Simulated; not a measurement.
# Ba: energies, forces and stress near the listed structure

Aim: see how energy, forces, stress and gap of Ba answer to moves of single atoms, random distortions, further strains and shifts, swapped elements. Nothing is relaxed unless a step says so.

Method: DFT PBEsol, scalar-relativistic, plane waves, PAW.

### 1 The system as given

The structure is orthorhombic, space group Cmcm (No. 63). The conventional cell has a = 7.184 Å, b = 5.034 Å, c = 7.190 Å, α = 90.00°, β = 90.00°, γ = 90.00°. Ba (site symmetry m2m) is surrounded by 8 Ba at 4.37 to 4.41 Å.

As a file:

```cif
data_structure
_symmetry_space_group_name_H-M 'Cmcm'
_symmetry_Int_Tables_number 63
_cell_length_a 7.1835
_cell_length_b 5.0338
_cell_length_c 7.1900
_cell_angle_alpha 90.000
_cell_angle_beta 90.000
_cell_angle_gamma 90.000
_cell_volume 260.00
loop_
_atom_site_label
_atom_site_type_symbol
_atom_site_symmetry_multiplicity
_atom_site_Wyckoff_symbol
_atom_site_fract_x
_atom_site_fract_y
_atom_site_fract_z
_atom_site_occupancy
Ba1 Ba 4 c 0.50000 0.75323 0.25000 1
```

The structure comes from the Materials Project (structure only).

### 2 One atom moved

What differs from the listed cell: atom 2 (Ba) moved by 0.09 Å.

input.yaml

```yaml
crystal:
  lattice:
    - [3.59177373, -2.51690423, 0.0]
    - [3.59177373, 2.51690423, 0.0]
    - [0.0, 0.0, 7.19004518]
  atoms:
    - { symbol: Ba, position: [0.74677397, 0.25322603, 0.25] }
    - { symbol: Ba, position: [0.2657546589, 0.7593025989, 0.75] }
basis:
  ecutwfc: 420
kpoints:
  mp_grid: { grid: [10, 10, 6] }
hamiltonian:
  xc: pbesol
scf:
  occupations: { method: gaussian, width: 0.1 }
output:
  forces: true
  stress: true
  eigenvalues: true
```

The program printed (excerpt; [...] marks lines left out):

```text
Warning: RAYON_NUM_THREADS=1 ignored (pool sized by the plan → 1); use --threads N
[...]
Pseudopotentials: kind: paw
Pseudopotential: Ba, paw, valence charge 10, recommended cutoff 420 eV (normal), Ba.paw
Functional definition: PBEsol
[...]
Crystal: 2 atoms, lattice volume = 129.998 Å³
Basis set: ecut = 420 eV, 2537 PW (Γ), exchange–correlation on 60×60×100 points (8 copies of the dense FFT grid, shifted against one another)
Bands: 14, of which v1, the nominal top of the filled ones, is band 10 counted from 1 (9 counted from 0)
Symmetry: 4 space group operations
Space group: P21/m (ITA 11), of the structure as read, at distance tolerance 5.1e-5 Å
k-points: 208 of 600
[...]
SCF iter   1: F=—  HF=-11725.184027 eV  |F-HF|=—  |Δ(HF+E_count)|=         —  Δρ=1.57e-3  dr2=2.79e-3  ethr=1.77e-3  ⟨swp⟩=6.3  Hψ=19190  notcnv=0
[...]
SCF iter   6: F=-11725.184209 eV  HF=-11725.184209 eV  |F-HF|=1.68e-9  |Δ(HF+E_count)|=   7.98e-8  Δρ=1.41e-6  dr2=2.32e-9  ethr=3.51e-10  ⟨swp⟩=3.9  Hψ=15510  notcnv=0
[...]
SCF converged after 6 iterations
Free energy (F): -11725.184209 eV
[...]
E sigma→0 (E₀):  -11725.178165 eV
Entropy (-TS):   -0.012088 eV (-6.044 meV/atom)
Fermi energy:    5.478169 eV
[...]
--- Forces (eV/Å), atoms counted from 1 ---
  atom   1  Ba     0.01092584    -0.02128526     0.00000000
  atom   2  Ba    -0.01092584     0.02128526     0.00000000
[...]
--- Stress (GPa, compression-positive) ---
       -0.882974       0.004138       0.000000
        0.004138      -0.855107       0.000000
        0.000000       0.000000      -0.894242
  P = ⅓ Tr σ = -0.8774 GPa (-8.774 kbar)
--- Band table (eV; the first three rows and the last of 208) ---
  k-point 0: bands = ["-23.4140", "-23.3765", "-8.7766", "-8.4890", "-8.3564", "-8.3561", "-8.3561", "-8.3553", "2.7498", "4.6102", "6.2195", "6.6238", "7.2451", "7.2915"]
[...]
```

Wall time 21 s (1 thread of an Arm CPU, shared host); peak memory 0.58 GiB.

### 3 One atom moved

What differs from the listed cell: atom 2 (Ba) moved by 0.15 Å.

Edit input.yaml of step 2 so:

```diff
@@ -7,3 +7,3 @@
     - { symbol: Ba, position: [0.74677397, 0.25322603, 0.25] }
-    - { symbol: Ba, position: [0.2657546589, 0.7593025989, 0.75] }
+    - { symbol: Ba, position: [0.2634649204, 0.7104755315, 0.7506342102] }
 basis:
```

The program printed (excerpt; [...] marks lines left out):

```text
Warning: RAYON_NUM_THREADS=1 ignored (pool sized by the plan → 1); use --threads N
[...]
Pseudopotentials: kind: paw
Pseudopotential: Ba, paw, valence charge 10, recommended cutoff 420 eV (normal), Ba.paw
Functional definition: PBEsol
[...]
Crystal: 2 atoms, lattice volume = 129.998 Å³
Basis set: ecut = 420 eV, 2537 PW (Γ), exchange–correlation on 60×60×100 points (8 copies of the dense FFT grid, shifted against one another)
Bands: 14, of which v1, the nominal top of the filled ones, is band 10 counted from 1 (9 counted from 0)
Symmetry: 2 space group operations
Space group: P-1 (ITA 2), of the structure as read, at distance tolerance 5.1e-5 Å
k-points: 304 of 600
[...]
SCF iter   1: F=—  HF=-11725.176995 eV  |F-HF|=—  |Δ(HF+E_count)|=         —  Δρ=1.56e-3  dr2=2.78e-3  ethr=1.77e-3  ⟨swp⟩=6.3  Hψ=28085  notcnv=0
[...]
SCF iter   6: F=-11725.177181 eV  HF=-11725.177181 eV  |F-HF|=1.75e-9  |Δ(HF+E_count)|=   8.58e-8  Δρ=1.53e-6  dr2=3.03e-9  ethr=3.77e-10  ⟨swp⟩=3.9  Hψ=23177  notcnv=0
[...]
SCF converged after 6 iterations
Free energy (F): -11725.177181 eV
[...]
E sigma→0 (E₀):  -11725.171109 eV
Entropy (-TS):   -0.012145 eV (-6.072 meV/atom)
Fermi energy:    5.477340 eV
[...]
--- Forces (eV/Å), atoms counted from 1 ---
  atom   1  Ba    -0.01087970    -0.09768909     0.00542717
  atom   2  Ba     0.01087970     0.09768909    -0.00542717
[...]
--- Stress (GPa, compression-positive) ---
       -0.895919      -0.019730      -0.000196
       -0.019730      -0.872852      -0.001786
       -0.000196      -0.001786      -0.865466
  P = ⅓ Tr σ = -0.8781 GPa (-8.781 kbar)
--- Band table (eV; the first three rows and the last of 304) ---
  k-point 0: bands = ["-23.4169", "-23.3785", "-8.7834", "-8.4905", "-8.3592", "-8.3581", "-8.3579", "-8.3562", "2.7506", "4.6140", "6.2249", "6.6231", "7.2305", "7.2789"]
[...]
```

It took 31 s on 1 thread of an Arm CPU, shared host; peak memory 0.7 GiB.

### 4 A single atom displaced

What differs from the listed cell: atom 1 (Ba) moved by 0.04 Å.

Edit input.yaml of step 3 so:

```diff
@@ -6,4 +6,4 @@
   atoms:
-    - { symbol: Ba, position: [0.74677397, 0.25322603, 0.25] }
-    - { symbol: Ba, position: [0.2634649204, 0.7104755315, 0.7506342102] }
+    - { symbol: Ba, position: [0.7378344165, 0.2621655835, 0.25] }
+    - { symbol: Ba, position: [0.25322603, 0.74677397, 0.75] }
 basis:
```

The program printed (excerpt; [...] marks lines left out):

```text
Warning: RAYON_NUM_THREADS=1 ignored (pool sized by the plan → 1); use --threads N
[...]
Pseudopotentials: kind: paw
Pseudopotential: Ba, paw, valence charge 10, recommended cutoff 420 eV (normal), Ba.paw
Functional definition: PBEsol
[...]
Crystal: 2 atoms, lattice volume = 129.998 Å³
Basis set: ecut = 420 eV, 2537 PW (Γ), exchange–correlation on 60×60×100 points (8 copies of the dense FFT grid, shifted against one another)
Bands: 14, of which v1, the nominal top of the filled ones, is band 10 counted from 1 (9 counted from 0)
Symmetry: 8 space group operations
Space group: Cmcm (ITA 63), of the structure as read, at distance tolerance 5.1e-5 Å
k-points: 124 of 600
[...]
SCF iter   1: F=—  HF=-11725.182900 eV  |F-HF|=—  |Δ(HF+E_count)|=         —  Δρ=1.56e-3  dr2=2.75e-3  ethr=1.77e-3  ⟨swp⟩=6.3  Hψ=11427  notcnv=0
[...]
SCF iter   6: F=-11725.183073 eV  HF=-11725.183073 eV  |F-HF|=1.72e-9  |Δ(HF+E_count)|=   7.91e-8  Δρ=1.34e-6  dr2=2.21e-9  ethr=3.25e-10  ⟨swp⟩=3.9  Hψ=9225  notcnv=0
[...]
SCF converged after 6 iterations
Free energy (F): -11725.183073 eV
[...]
E sigma→0 (E₀):  -11725.177043 eV
Entropy (-TS):   -0.012059 eV (-6.030 meV/atom)
Fermi energy:    5.477652 eV
[...]
--- Forces (eV/Å), atoms counted from 1 ---
  atom   1  Ba     0.00000000    -0.05089136     0.00000000
  atom   2  Ba     0.00000000     0.05089136     0.00000000
[...]
--- Stress (GPa, compression-positive) ---
       -0.892987       0.000000       0.000000
        0.000000      -0.853739       0.000000
        0.000000       0.000000      -0.888920
  P = ⅓ Tr σ = -0.8785 GPa (-8.785 kbar)
--- Band table (eV; the first three rows and the last of 124) ---
  k-point 0: bands = ["-23.4148", "-23.3770", "-8.7783", "-8.4898", "-8.3566", "-8.3564", "-8.3563", "-8.3561", "2.7500", "4.6112", "6.2197", "6.6235", "7.2391", "7.2909"]
[...]
```

It took 13 s on 1 thread of an Arm CPU, shared host; peak memory 0.47 GiB.

Sizes of the forces (eV/Å): Ba1 0.05, Ba2 0.05.

### 5 A change within the space group

The change: strain xx, yy, zz, yz, xz, xy = -3.9, +3.3, +7.0, +0.0, +0.0, +0.0 %; atoms moved by 0.06 Å root mean square, at most 0.06 Å.

input.yaml

```yaml
crystal:
  lattice:
    - [3.4534545237, -2.5999369005, 0.0]
    - [3.4534545237, 2.5999369005, 0.0]
    - [0.0, 0.0, 7.6932764421]
  atoms:
    - { symbol: Ba, position: [0.7586933747, 0.2413066253, 0.25] }
    - { symbol: Ba, position: [0.2413066253, 0.7586933747, 0.75] }
basis:
  ecutwfc: 420
kpoints:
  mp_grid: { grid: [10, 10, 6] }
hamiltonian:
  xc: pbesol
scf:
  occupations: { method: gaussian, width: 0.1 }
output:
  forces: true
  stress: true
  eigenvalues: true
  populations: true
```

The program printed (excerpt; [...] marks lines left out):

```text
Warning: RAYON_NUM_THREADS=1 ignored (pool sized by the plan → 1); use --threads N
[...]
Pseudopotentials: kind: paw
Pseudopotential: Ba, paw, valence charge 10, recommended cutoff 420 eV (normal), Ba.paw
Functional definition: PBEsol
[...]
Crystal: 2 atoms, lattice volume = 138.152 Å³
Basis set: ecut = 420 eV, 2719 PW (Γ), exchange–correlation on 60×60×108 points (8 copies of the dense FFT grid, shifted against one another)
Bands: 14, of which v1, the nominal top of the filled ones, is band 10 counted from 1 (9 counted from 0)
Symmetry: 8 space group operations
Space group: Cmcm (ITA 63), of the structure as read, at distance tolerance 5.2e-5 Å
k-points: 124 of 600
[...]
SCF iter   1: F=—  HF=-11725.084711 eV  |F-HF|=—  |Δ(HF+E_count)|=         —  Δρ=1.47e-3  dr2=2.37e-3  ethr=1.77e-3  ⟨swp⟩=6.3  Hψ=11480  notcnv=0
[...]
SCF iter   6: F=-11725.085084 eV  HF=-11725.085084 eV  |F-HF|=6.88e-10  |Δ(HF+E_count)|=   4.63e-8  Δρ=2.46e-6  dr2=1.07e-8  ethr=5.00e-10  ⟨swp⟩=5.5  Hψ=8690  notcnv=0
[...]
SCF converged after 6 iterations
Free energy (F): -11725.085084 eV
[...]
E sigma→0 (E₀):  -11725.078469 eV
Entropy (-TS):   -0.013230 eV (-6.615 meV/atom)
Fermi energy:    5.064314 eV
[...]
--- Forces (eV/Å), atoms counted from 1 ---
  atom   1  Ba     0.00000000     0.04312352     0.00000000
  atom   2  Ba    -0.00000000    -0.04312352     0.00000000
[...]
--- Stress (GPa, compression-positive) ---
       -0.349498       0.000000      -0.000000
        0.000000      -1.144412       0.000000
       -0.000000       0.000000      -2.178398
  P = ⅓ Tr σ = -1.2241 GPa (-12.241 kbar)
--- Band table (eV; the first three rows and the last of 124) ---
  k-point 0: bands = ["-23.9681", "-23.9489", "-9.2376", "-8.9960", "-8.9643", "-8.9256", "-8.9130", "-8.9024", "2.3672", "4.1115", "5.6252", "5.7828", "6.3966", "6.6475"]
[...]
--- Löwdin populations: 2 sites ---
  site symbol       q [e]
     0     Ba      9.4386
     1     Ba      9.4386
  spilling = 0.056144 (of n_electrons = 20.000000)
```

Wall time 15 s (1 thread of an Arm CPU, shared host); peak memory 0.47 GiB.

By site:

| atom | Löwdin electrons |
| --- | --- |
| Ba1 | 9.44 |
| Ba2 | 9.44 |

The Löwdin counts miss 1.12 of the 20 electrons, which the atomic orbitals do not span, so they are no charges.

### 6 A random distortion, cell strained

What differs from the listed cell: strain xx, yy, zz, yz, xz, xy = -0.1, -3.5, -2.7, +0.3, +1.1, -0.7 %; atoms moved by 0.25 Å root mean square, at most 0.25 Å.

input.yaml

```yaml
crystal:
  lattice:
    - [3.6059266636, -2.4545257439, 0.0325408254]
    - [3.5694315523, 2.4024450249, 0.0473402223]
    - [0.0799533024, 0.0211387328, 6.9948354534]
  atoms:
    - { symbol: Ba, position: [0.7498114899, 0.2270133309, 0.2188541596] }
    - { symbol: Ba, position: [0.2501885101, 0.7729866691, 0.7811458404] }
basis:
  ecutwfc: 420
kpoints:
  mp_grid: { grid: [10, 10, 6] }
hamiltonian:
  xc: pbesol
scf:
  occupations: { method: gaussian, width: 0.1 }
output:
  forces: true
  stress: true
  eigenvalues: true
```

The program printed (excerpt; [...] marks lines left out):

```text
Warning: RAYON_NUM_THREADS=1 ignored (pool sized by the plan → 1); use --threads N
[...]
Pseudopotentials: kind: paw
Pseudopotential: Ba, paw, valence charge 10, recommended cutoff 420 eV (normal), Ba.paw
Functional definition: PBEsol
[...]
Crystal: 2 atoms, lattice volume = 121.863 Å³
Basis set: ecut = 420 eV, 2367 PW (Γ), exchange–correlation on 60×60×96 points (8 copies of the dense FFT grid, shifted against one another)
Bands: 14, of which v1, the nominal top of the filled ones, is band 10 counted from 1 (9 counted from 0)
Symmetry: 2 space group operations
Space group: P-1 (ITA 2), of the structure as read, at distance tolerance 5.0e-5 Å
k-points: 304 of 600
[...]
SCF iter   1: F=—  HF=-11725.066887 eV  |F-HF|=—  |Δ(HF+E_count)|=         —  Δρ=1.64e-3  dr2=2.96e-3  ethr=1.77e-3  ⟨swp⟩=6.3  Hψ=27894  notcnv=0
[...]
SCF iter   6: F=-11725.067429 eV  HF=-11725.067429 eV  |F-HF|=3.02e-10  |Δ(HF+E_count)|=   2.93e-8  Δρ=2.81e-6  dr2=1.83e-8  ethr=5.00e-10  ⟨swp⟩=6.4  Hψ=22821  notcnv=0
[...]
SCF converged after 6 iterations
Free energy (F): -11725.067429 eV
[...]
E sigma→0 (E₀):  -11725.059846 eV
Entropy (-TS):   -0.015166 eV (-7.583 meV/atom)
Fermi energy:    5.918668 eV
[...]
--- Forces (eV/Å), atoms counted from 1 ---
  atom   1  Ba     0.00067931     0.07366068     0.63895637
  atom   2  Ba    -0.00067931    -0.07366068    -0.63895637
[...]
--- Stress (GPa, compression-positive) ---
       -0.686300       0.094170      -0.019439
        0.094170      -0.047077       0.068233
       -0.019439       0.068233       0.441490
  P = ⅓ Tr σ = -0.0973 GPa (-0.973 kbar)
--- Band table (eV; the first three rows and the last of 304) ---
  k-point 0: bands = ["-22.8412", "-22.7567", "-8.3414", "-7.9600", "-7.7323", "-7.7156", "-7.7116", "-7.6904", "3.2294", "5.0217", "6.7096", "7.0486", "7.7062", "7.9955"]
[...]
```

It took 28 s on 1 thread of an Arm CPU, shared host; peak memory 0.67 GiB.

(Part 1 of 2 ends here.)
